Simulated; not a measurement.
# Sn⁴⁺ in [Kr] 4d10: an all-electron calculation

Aim: the levels, the sizes of the orbitals and the parts of the energy of the tin ion Sn4+.

Program: a radial shooting solver on a logarithmic mesh, Libxc functionals. Level of theory: scalar-relativistic Kohn-Sham, PBE, spin-polarised, spherical densities, finite nucleus. These are calculated values, not measurements, unless marked.

**1. Starting point**

* element: tin (Z = 50)
* charge: +4
* electrons: 46
* configuration: [Kr] 4d10
* nuclear rms radius: 4.6519 fm

Outer shells as boxes (Hund's rule):

Sn⁴⁺
```
[Kr] core
4d [↑↓][↑↓][↑↓][↑↓][↑↓]
```

**2. Self-consistent calculation**

Input:

```text
Z 50
configuration [Kr] 4d10
relativity scalar-relativistic
functional pbe,pbe
spin polarised
nucleus finite rms 4.6519 fm
c 137.035999084
```

The run is started by

```bash
$ python run_ks.py task.json out
```

This one command runs every case of the session in turn.

Q: Predict the outcome of this run.

As calculated:

| quantity | value |
| --- | --- |
| total energy | -6173.62632 hartree |
| exchange-correlation share of it | 2.65 % |
| −T/E | 1.0440 |
| highest occupied level | 4d, -67.686 eV |
| most extended occupied level | 4d up, <r> = 1.07 bohr |
| radius at density 0.001 e/bohr³ | 2.77 bohr |
| maxima of the radial density | 4 |
| ionisation energy, NIST | 77.03 (exp.) eV |

What this shows: The radial density shows 4 maxima for 4 occupied principal shells. Relativity lifts −T/E to 1.044. The top level binds by 67.686 eV, 88 % of the NIST ionisation energy of 77.03 eV; the potential of a semilocal functional falls off too fast, so its top eigenvalue is too shallow. 

**Sources of the measured values.**

NIST reports: ionisation energy of Sn⁴⁺ 77.03 ± 0.04 eV.

Run time: the run behind this needed 0.17 s of wall time on one thread (processor not recorded).
